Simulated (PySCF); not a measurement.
# C9: electronic excitations at several levels of theory

How much do the electronic excitations of C9 (`[C]=C=C=C=C=C=C=C=[C]`) depend on the level of theory, and what does each level cost?

Programs: PySCF 2.14.0, with density-fitted response routines of our own. Each step states its level of theory. These are calculated values for one molecule in the gas phase, unless marked as measured. Atoms are numbered from 0 throughout.

**What is known from experiment.**

Infrared absorption of C₉ isolated in solid neon gives precise positions for the matrix-held molecule. At 5 K three antisymmetric stretching fundamentals lie at 2081.13 ± 0.03 (ν₅), 2010.02 ± 0.01 (ν₆) and 1602.74 ± 0.01 cm⁻¹ (ν₇) [1]; the uncertainties are 95% bounds on Gaussian fits to the peaks [1]. A second neon-matrix study, at 6.5 K, puts the ν₆ band at 2010.5 cm⁻¹ [2]. The difference of 0.5 cm⁻¹ exceeds the fit uncertainty, which is only statistical. Harmonic frequencies for the free chain should lie above the two higher fundamentals by some tens of cm⁻¹, mainly through anharmonicity; the neon shift is much smaller.

Infrared depletion spectroscopy of a supersonic molecular beam gives gas-phase band centres at 4.8, 5.0 and 6.3 μm [3], assigned by comparison with density-functional calculations [3]. They correspond to ν₅, ν₆ and ν₇ in turn, but a step of 0.1 μm is about 40 cm⁻¹ near 5 μm, too coarse to reveal a matrix shift. A weaker band at 3.3 μm is attributed to a combination mode with the help of anharmonic calculations [3], and has no counterpart among harmonic fundamentals.

Ultraviolet absorption of laser-ablated graphite species in solid argon shows a band at 307.5 nm, assigned to C₉ from earlier work [4]. Argon lowers the energy of this strong transition, so the free molecule absorbs at a shorter wavelength.

Sources

[1] "Production of carbon clusters $\text{C}_3$ to $\text{C}_{12}$ with a cryogenic buffer-gas beam source" (2017, arXiv:1707.03312)
[2] "Separate silicate and carbonaceous solids formed from mixed atomic and molecular species diffusing in neon ice" (2020, arXiv:2002.10728)
[3] "Infrared bands of neutral gas-phase carbon clusters in a broad spectral range" (2024, doi:10.1039/d3cp05756a)
[4] "Laboratory experiments on the low temperature formation of carbonaceous grains in the ISM" (2017, arXiv:1710.08445)

This is context; the session makes no direct comparison.

### Step 1. Starting geometry

9 atoms, charge 0, multiplicity 1; geometry from: GFN2-xTB.

Bonds of the start (Å): C0–C1 1.27, C1–C2 1.29, C2–C3 1.27, C3–C4 1.27, C4–C5 1.27, C5–C6 1.27, C6–C7 1.29, C7–C8 1.27.

### Step 2. Relaxing the molecule at PBE0-D3(BJ)/def2-SVP

The job: settings as JSON, then the geometry in Å.

```
{"job": {"xc": "PBE0", "basis": "def2-SVP", "d3": "d3bj", "grid": 2, "kind": "geom"}, "charge": 0, "multiplicity": 1}
C      0.000000     0.000000    -5.108400
C      0.000000     0.000000    -3.835210
C      0.000000     0.000000    -2.541850
C      0.000000     0.000000    -1.274750
C      0.000000     0.000000    -0.000150
C      0.000000     0.000000     1.274510
C      0.000000     0.000000     2.541780
C      0.000000     0.000000     3.835380
C      0.000000     0.000000     5.108700
```

What it wrote:

```text
step   0  E = -341.83298883  max force = 0.026540
step   1  E = -341.83445994  max force = 0.001528
step   2  E = -341.83447353  max force = 0.000116
optimisation converged
```

Wall time 14 s (4 threads of Intel Xeon 6975P-C (Granite Rapids), shared host).

Relaxation path:

```
step  energy from step 0 (eV)  largest force component (eV/Å)
   0                   0.0000                          1.3647
   1                  -0.0400                          0.0786
   2                  -0.0404                          0.0060
```

Close pairs (by a distance rule), those that changed most:

```
 bond  before (Å)  after (Å)  change (Å)
C0–C1       1.273      1.292      +0.018
C7–C8       1.273      1.292      +0.018
C2–C3       1.267      1.278      +0.011
C5–C6       1.267      1.278      +0.011
C3–C4       1.275      1.283      +0.009
C4–C5       1.275      1.283      +0.009
C1–C2       1.293      1.296      +0.002
C6–C7       1.294      1.296      +0.002
```

The next job starts from the end point, and lists it.

```
                         at the end point         value
  point group (found at 0.08 Å tolerance)           D∞h
rotational constants (GHz, main isotopes)  0.425, 0.425
                        dipole moment (D)          0.00
```

### Step 3. Ultraviolet spectrum: CAM-B3LYP/def2-SVPD

The job: settings as JSON, then the geometry in Å.

```
{"job": {"kind": "uv", "xc": "CAM-B3LYP", "basis": "def2-SVPD", "nstates": 12, "ntriplets": 4}, "charge": 0, "multiplicity": 1}
C      0.000000     0.000000    -5.148468
C      0.000000    -0.000000    -3.856841
C      0.000000    -0.000000    -2.561226
C      0.000000    -0.000000    -1.283402
C     -0.000000    -0.000000     0.000004
C     -0.000000    -0.000000     1.283409
C     -0.000000    -0.000000     2.561229
C     -0.000000     0.000000     3.856840
C     -0.000000     0.000000     5.148465
```

Method: TDDFT CAM-B3LYP/def2-SVPD, vertical, gas phase, core orbitals frozen in the response.

What it wrote:

```text
coarse grid: 9776 points
cycle   1  E = -341.8883338034  dE =  1.743e+00  |g| = 4.304e-01  |ddm| = 4.977e+01
cycle   2  E = -341.6913110869  dE =  1.970e-01  |g| = 8.971e-01  |ddm| = 1.058e+01
cycle   3  E = -341.9555047579  dE = -2.642e-01  |g| = 8.048e-02  |ddm| = 5.782e+00
cycle   4  E = -341.9566168807  dE = -1.112e-03  |g| = 7.066e-02  |ddm| = 2.183e+00
cycle   5  E = -341.9578845680  dE = -1.268e-03  |g| = 1.582e-02  |ddm| = 4.454e-01
cycle   6  E = -341.9579396536  dE = -5.509e-05  |g| = 6.348e-03  |ddm| = 1.461e-01
cycle   7  E = -341.9579523889  dE = -1.274e-05  |g| = 1.702e-03  |ddm| = 9.311e-02
cycle   8  E = -341.9579530793  dE = -6.904e-07  |g| = 5.707e-04  |ddm| = 3.018e-02
final grid: 100872 points
cycle   9  E = -342.0378908308  dE = -2.456e-05  |g| = 1.168e-03  |ddm| = 7.086e-01
cycle  10  E = -342.0378909175  dE = -8.667e-08  |g| = 1.043e-03  |ddm| = 4.623e-02
cycle  11  E = -342.0378911183  dE = -2.008e-07  |g| = 6.351e-04  |ddm| = 1.529e-02
cycle  12  E = -342.0378912466  dE = -1.283e-07  |g| = 1.962e-04  |ddm| = 3.663e-03
cycle  13  E = -342.0378912577  dE = -1.108e-08  |g| = 4.075e-05  |ddm| = 1.507e-03
cycle  14  E = -342.0378912581  dE = -4.234e-10  |g| = 1.357e-05  |ddm| = 1.132e-03
converged SCF energy = -342.0378912581

Static polarisability (au): isotropic 209.409, principal 56.170 56.170 515.886

Singlet excitations
state   eV       nm        f      main configurations
  1   1.1476   1080.4   0.00000   H->L 0.49, H-1->L+1 0.49
  2   1.3340    929.4   0.00000   H-1->L+1 0.49, H->L 0.49
  3   1.3340    929.4   0.00000   H->L+1 0.49, H-1->L 0.49
  4   3.3202    373.4   0.00000   H-4->L+1 0.39, H-5->L 0.39, H-1->L+2 0.10
  5   3.4336    361.1   0.00000   H-2->L+1 0.91, H-3->L+2 0.08
  6   3.4336    361.1   0.00000   H-2->L 0.91, H-3->L+3 0.08
  7   3.4353    360.9   0.01426   H-3->L+1 0.90, H-2->L+2 0.08
  8   3.4353    360.9   0.01426   H-3->L 0.90, H-2->L+3 0.08
  9   3.5362    350.6   0.00000   H-5->L 0.40, H-4->L+1 0.40, H-1->L+2 0.10
 10   3.5362    350.6   0.00000   H-4->L 0.40, H-5->L+1 0.40, H->L+2 0.10
 11   4.5799    270.7   4.55134   H-1->L 0.48, H->L+1 0.48
 12   4.9177    252.1   0.00000   H-1->L+2 0.38, H->L+3 0.38, H-4->L+1 0.10

Triplet excitations (Tamm-Dancoff, eV): 1.0832 1.2262 1.2262 1.4402
```

Run time: 18 s. Hardware: 4 threads of Intel Xeon 6975P-C (Granite Rapids), shared host.

The orbitals next to the gap, with their largest atomic shares:

```
orbital      eV                      atoms
 HOMO−3  -10.59   C0 41 %, C8 41 %, C1 8 %
 HOMO−2  -10.59   C8 41 %, C0 41 %, C7 8 %
 HOMO−1   -9.02  C1 14 %, C7 14 %, C3 13 %
   HOMO   -9.02  C1 14 %, C7 14 %, C3 13 %
   LUMO   -4.43  C4 15 %, C0 14 %, C8 14 %
 LUMO+1   -4.43  C4 15 %, C0 14 %, C8 14 %
 LUMO+2   -1.22  C8 17 %, C0 17 %, C3 11 %
```

With each of the 12 states as a Gaussian band of 0.4 eV half-width at 1/e, the curve within the window shown has maxima at 271 nm (ε 180,000) L/(mol cm). Beyond the last state computed it falls off for lack of states. The curve at chosen wavelengths:

nm, ε (L/mol/cm) and a bar:
```
      238      14499 ####
      288     117155 ##############################
      339       1784 
      389        795 
      440        109 
      490          7 
      541          0 
      591          0 
      642          0 
      692          0 
      743          0 
      793          0 
      844          0 
      894          0 
      945          0 
      995          0 
     1046          0 
     1096          0 
     1147          0 
     1197          0 
     1248          0 
     1298          0 
     1349          0 
     1399          0 
     1450          0 
     1500          0
```

Further results of this job:

```
           property  computed
  dipole moment (D)      0.00
polarisability (Å³)     31.03
 HOMO–LUMO gap (eV)      4.60
      −ε(HOMO) (eV)      9.02
```

### Step 4. Excited states and response: PBE0/def2-SVPD

Same as in step 3 but for these lines:

```diff
@@ -1,2 +1,2 @@
-{"job": {"kind": "uv", "xc": "CAM-B3LYP", "basis": "def2-SVPD", "nstates": 12, "ntriplets": 4}, "charge": 0, "multiplicity": 1}
+{"job": {"kind": "uv", "xc": "PBE0", "basis": "def2-SVPD", "nstates": 12, "ntriplets": 4}, "charge": 0, "multiplicity": 1}
 C      0.000000     0.000000    -5.148468
```

With the program's defaults for keys left out, this is: TDDFT PBE0/def2-SVPD, vertical, gas phase, core orbitals frozen in the response.

What it wrote:

```text
coarse grid: 9776 points
cycle   1  E = -341.7276637138  dE =  1.591e+00  |g| = 3.744e-01  |ddm| = 3.170e+01
cycle   2  E = -341.3375107069  dE =  3.902e-01  |g| = 1.132e+00  |ddm| = 1.341e+01
cycle   3  E = -341.7688673225  dE = -4.314e-01  |g| = 1.402e-01  |ddm| = 4.299e+00
cycle   4  E = -341.7719473428  dE = -3.080e-03  |g| = 9.487e-02  |ddm| = 9.031e-01
cycle   5  E = -341.7747333158  dE = -2.786e-03  |g| = 2.133e-02  |ddm| = 4.030e-01
cycle   6  E = -341.7748421480  dE = -1.088e-04  |g| = 5.506e-03  |ddm| = 1.404e-01
cycle   7  E = -341.7748493454  dE = -7.197e-06  |g| = 2.723e-03  |ddm| = 5.137e-02
final grid: 100872 points
cycle   8  E = -341.8341087231  dE = -1.160e-05  |g| = 5.141e-03  |ddm| = 3.678e-01
cycle   9  E = -341.8340928678  dE =  1.586e-05  |g| = 9.152e-03  |ddm| = 1.912e-01
cycle  10  E = -341.8341142012  dE = -2.133e-05  |g| = 2.147e-03  |ddm| = 6.374e-02
cycle  11  E = -341.8341150287  dE = -8.275e-07  |g| = 1.398e-03  |ddm| = 1.593e-02
cycle  12  E = -341.8341159635  dE = -9.348e-07  |g| = 3.855e-04  |ddm| = 7.682e-03
cycle  13  E = -341.8341160194  dE = -5.591e-08  |g| = 2.617e-05  |ddm| = 2.578e-03
cycle  14  E = -341.8341160190  dE =  4.460e-10  |g| = 4.361e-05  |ddm| = 2.814e-04
cycle  15  E = -341.8341160197  dE = -6.888e-10  |g| = 3.343e-06  |ddm| = 1.822e-04
converged SCF energy = -341.8341160197

Static polarisability (au): isotropic 204.631, principal 55.760 55.760 502.373

Singlet excitations
state   eV       nm        f      main configurations
  1   1.5013    825.8   0.00000   H->L 0.50, H-1->L+1 0.50
  2   1.6517    750.6   0.00000   H-1->L+1 0.50, H->L 0.50
  3   1.6517    750.6   0.00000   H->L+1 0.50, H-1->L 0.50
  4   2.7942    443.7   0.00000   H-2->L+1 0.67, H-2->L 0.31
  5   2.7942    443.7   0.00000   H-2->L 0.67, H-2->L+1 0.31
  6   2.7960    443.4   0.00765   H-3->L 0.76, H-3->L+1 0.23
  7   2.7960    443.4   0.00765   H-3->L+1 0.76, H-3->L 0.23
  8   3.3991    364.8   0.00000   H-5->L 0.45, H-4->L+1 0.45
  9   3.5946    344.9   0.00000   H-4->L+1 0.47, H-5->L 0.47
 10   3.5946    344.9   0.00000   H-4->L 0.47, H-5->L+1 0.47
 11   4.4917    276.0   0.00000   H-1->L+2 0.45, H->L+3 0.45
 12   4.5901    270.1   0.00000   H->L+3 0.47, H-1->L+2 0.47

Triplet excitations (Tamm-Dancoff, eV): 1.1605 1.3169 1.3169 1.5740
```

It took 14 s on 4 threads of Intel Xeon 6975P-C (Granite Rapids), shared host.

This run: HOMO -8.15 eV, LUMO -5.23 eV; lowest singlet 1.50 eV.

### Step 5. TDDFT and polarisability: PBE/def2-SVPD

Same as in step 4 but for these lines:

```diff
@@ -1,2 +1,2 @@
-{"job": {"kind": "uv", "xc": "PBE0", "basis": "def2-SVPD", "nstates": 12, "ntriplets": 4}, "charge": 0, "multiplicity": 1}
+{"job": {"kind": "uv", "xc": "PBE", "basis": "def2-SVPD", "nstates": 12, "ntriplets": 4}, "charge": 0, "multiplicity": 1}
 C      0.000000     0.000000    -5.148468
```

Level: TDDFT PBE/def2-SVPD, vertical, gas phase, core orbitals frozen in the response.

What it wrote:

```text
coarse grid: 9776 points
cycle   1  E = -341.7293295071  dE =  1.350e+00  |g| = 4.236e-01  |ddm| = 4.522e+01
cycle   2  E = -340.9793746228  dE =  7.500e-01  |g| = 1.525e+00  |ddm| = 2.136e+01
cycle   3  E = -341.7232559128  dE = -7.439e-01  |g| = 4.348e-01  |ddm| = 6.587e+00
cycle   4  E = -341.7714030260  dE = -4.815e-02  |g| = 2.011e-01  |ddm| = 3.547e+00
cycle   5  E = -341.7857035884  dE = -1.430e-02  |g| = 4.240e-02  |ddm| = 2.284e+00
cycle   6  E = -341.7860374548  dE = -3.339e-04  |g| = 2.225e-02  |ddm| = 3.791e-01
cycle   7  E = -341.7861107421  dE = -7.329e-05  |g| = 1.115e-02  |ddm| = 1.916e-01
cycle   8  E = -341.7861243428  dE = -1.360e-05  |g| = 9.130e-03  |ddm| = 5.448e-02
cycle   9  E = -341.7861645188  dE = -4.018e-05  |g| = 2.616e-03  |ddm| = 3.153e-02
cycle  10  E = -341.7861667670  dE = -2.248e-06  |g| = 2.378e-04  |ddm| = 1.112e-02
final grid: 100872 points
cycle  11  E = -341.8670219179  dE = -2.744e-05  |g| = 4.445e-03  |ddm| = 6.948e-01
cycle  12  E = -341.8670237789  dE = -1.861e-06  |g| = 3.765e-03  |ddm| = 3.018e-01
cycle  13  E = -341.8670167492  dE =  7.030e-06  |g| = 5.292e-03  |ddm| = 1.151e-01
cycle  14  E = -341.8670275414  dE = -1.079e-05  |g| = 1.529e-03  |ddm| = 1.798e-02
cycle  15  E = -341.8670285345  dE = -9.931e-07  |g| = 5.500e-04  |ddm| = 5.435e-03
cycle  16  E = -341.8670286595  dE = -1.250e-07  |g| = 1.181e-04  |ddm| = 2.437e-03
cycle  17  E = -341.8670286621  dE = -2.593e-09  |g| = 8.558e-05  |ddm| = 6.029e-04
cycle  18  E = -341.8670286640  dE = -1.936e-09  |g| = 1.035e-05  |ddm| = 3.206e-04
cycle  19  E = -341.8670286640  dE = -1.671e-11  |g| = 7.613e-06  |ddm| = 4.310e-05
converged SCF energy = -341.8670286640

Static polarisability (au): isotropic 202.440, principal 56.205 56.205 494.908

Singlet excitations
state   eV       nm        f      main configurations
  1   1.7240    719.2   0.00000   H-3->L+1 0.50, H-2->L 0.50
  2   1.8319    676.8   0.00000   H-2->L 0.50, H-3->L+1 0.50
  3   1.8319    676.8   0.00000   H-2->L+1 0.50, H-3->L 0.50
  4   1.8362    675.2   0.00000   H->L+1 0.99
  5   1.8362    675.2   0.00000   H->L 0.99
  6   1.8379    674.6   0.00246   H-1->L 0.96
  7   1.8379    674.6   0.00246   H-1->L+1 0.96
  8   3.3294    372.4   0.00000   H-5->L 0.50, H-4->L+1 0.50
  9   3.4351    360.9   0.00000   H-4->L+1 0.49, H-5->L 0.49
 10   3.4351    360.9   0.00000   H-4->L 0.49, H-5->L+1 0.49
 11   4.1630    297.8   0.00000   H-2->L+3 0.50, H-3->L+2 0.50
 12   4.2626    290.9   0.00000   H-3->L+2 0.50, H-2->L+3 0.50

Triplet excitations (Tamm-Dancoff, eV): 1.3172 1.3462 1.3462 1.3474
```

Wall time 12 s (4 threads of Intel Xeon 6975P-C (Granite Rapids), shared host).

In short: HOMO -7.35 eV, LUMO -5.71 eV; lowest singlet 1.72 eV.

### Step 6. Excited states and response: B3LYP/def2-SVPD

Same as in step 5 but for these lines:

```diff
@@ -1,2 +1,2 @@
-{"job": {"kind": "uv", "xc": "PBE", "basis": "def2-SVPD", "nstates": 12, "ntriplets": 4}, "charge": 0, "multiplicity": 1}
+{"job": {"kind": "uv", "xc": "B3LYP", "basis": "def2-SVPD", "nstates": 12, "ntriplets": 4}, "charge": 0, "multiplicity": 1}
 C      0.000000     0.000000    -5.148468
```

Level: TDDFT B3LYP/def2-SVPD, vertical, gas phase, core orbitals frozen in the response.

What it wrote:

```text
coarse grid: 9776 points
cycle   1  E = -342.1489163374  dE =  1.532e+00  |g| = 3.792e-01  |ddm| = 5.330e+01
cycle   2  E = -341.6768596785  dE =  4.721e-01  |g| = 1.231e+00  |ddm| = 1.947e+01
cycle   3  E = -342.1899473997  dE = -5.131e-01  |g| = 1.629e-01  |ddm| = 4.815e+00
cycle   4  E = -342.1938519722  dE = -3.905e-03  |g| = 1.089e-01  |ddm| = 1.579e+00
cycle   5  E = -342.1976951183  dE = -3.843e-03  |g| = 2.373e-02  |ddm| = 6.867e-01
cycle   6  E = -342.1978229194  dE = -1.278e-04  |g| = 8.380e-03  |ddm| = 2.516e-01
cycle   7  E = -342.1978407491  dE = -1.783e-05  |g| = 3.026e-03  |ddm| = 1.138e-01
cycle   8  E = -342.1978428788  dE = -2.130e-06  |g| = 7.934e-04  |ddm| = 2.691e-02
final grid: 100872 points
cycle   9  E = -342.2757994693  dE = -2.222e-05  |g| = 2.333e-03  |ddm| = 7.356e-01
cycle  10  E = -342.2757678028  dE =  3.167e-05  |g| = 8.348e-03  |ddm| = 7.450e-02
cycle  11  E = -342.2758003749  dE = -3.257e-05  |g| = 1.683e-03  |ddm| = 3.240e-02
cycle  12  E = -342.2758014053  dE = -1.030e-06  |g| = 8.443e-04  |ddm| = 1.470e-02
cycle  13  E = -342.2758016368  dE = -2.315e-07  |g| = 3.070e-04  |ddm| = 7.718e-03
cycle  14  E = -342.2758016689  dE = -3.214e-08  |g| = 7.925e-05  |ddm| = 1.619e-03
cycle  15  E = -342.2758016703  dE = -1.371e-09  |g| = 4.046e-05  |ddm| = 6.006e-04
cycle  16  E = -342.2758016707  dE = -4.354e-10  |g| = 2.046e-06  |ddm| = 3.432e-04
converged SCF energy = -342.2758016707

Static polarisability (au): isotropic 204.850, principal 56.280 56.280 501.992

Singlet excitations
state   eV       nm        f      main configurations
  1   1.5464    801.8   0.00000   H-1->L+1 0.49, H->L 0.49
  2   1.6587    747.5   0.00000   H->L 0.50, H-1->L+1 0.50
  3   1.6587    747.5   0.00000   H->L+1 0.50, H-1->L 0.50
  4   2.6999    459.2   0.00000   H-2->L+1 0.99
  5   2.6999    459.2   0.00000   H-2->L 0.99
  6   2.7015    458.9   0.00679   H-3->L+1 0.98
  7   2.7015    458.9   0.00679   H-3->L 0.98
  8   3.3867    366.1   0.00000   H-5->L 0.46, H-4->L+1 0.46
  9   3.5336    350.9   0.00000   H-4->L+1 0.48, H-5->L 0.48
 10   3.5336    350.9   0.00000   H-5->L+1 0.48, H-4->L 0.48
 11   4.3944    282.1   0.00000   H-1->L+2 0.46, H->L+3 0.46
 12   4.4489    278.7   0.00000   H->L+3 0.48, H-1->L+2 0.48

Triplet excitations (Tamm-Dancoff, eV): 1.2212 1.3583 1.3583 1.5922
```

It took 15 s on 4 threads of Intel Xeon 6975P-C (Granite Rapids), shared host.

This run: HOMO -7.96 eV, LUMO -5.30 eV; lowest singlet 1.55 eV.

### Step 7. Comparing the runs: electronic excitations

Excitations and ground-state properties, with basis size and wall time:

```
                run  lowest singlet (eV)  brightest (eV)      f  gap (eV)  α (Å³)  μ (D)  functions  time
CAM-B3LYP/def2-SVPD                 1.15            4.58  4.551      4.60   31.03   0.00        180  18 s
     PBE0/def2-SVPD                 1.50            2.80  0.008      2.92   30.32   0.00        180  14 s
      PBE/def2-SVPD                 1.72            1.84  0.002      1.63   30.00   0.00        180  12 s
    B3LYP/def2-SVPD                 1.55            2.70  0.007      2.66   30.36   0.00        180  15 s
```

### Step 8. Outcome

```
                                quantity                         value
                             point group                           D∞h
    rotational constants (main isotopes)                0.42, 0.42 GHz
    lowest singlet (CAM-B3LYP/def2-SVPD)  1.15 eV (1080 nm), f = 0.000
brightest single state of those computed  state 11, 4.58 eV, f = 4.551
                          lowest triplet                       1.08 eV
             range of the lowest singlet               1.15 to 1.72 eV
```

**Reading.** Single values in the summary come from the first run of each kind that ended normally (CAM-B3LYP/def2-SVPD), which need not be the best level. Over 2 steps the energy fell by 0.040 eV; of the close pairs, C0–C1 changed most, 1.273 to 1.292 Å. The lowest singlet, at 1.15 eV, is HOMO→LUMO 0.49, HOMO−1→LUMO+1 0.49 and is dark; of the 12 states computed, the strongest absorption comes from state 11 at 4.58 eV. The lowest triplet lies 0.06 eV below the lowest singlet (triplets in Tamm-Dancoff, singlets in full TDDFT). The lowest singlet runs from 1.15 eV (CAM-B3LYP/def2-SVPD) to 1.72 eV (PBE/def2-SVPD), while the orbital gap spans 1.63 to 4.60 eV: the excitation energy moves far less from run to run than the orbital gap does. The lowest state need not be the same one in every run. The runs solved for a few states only, so the brightest column depends on that window.
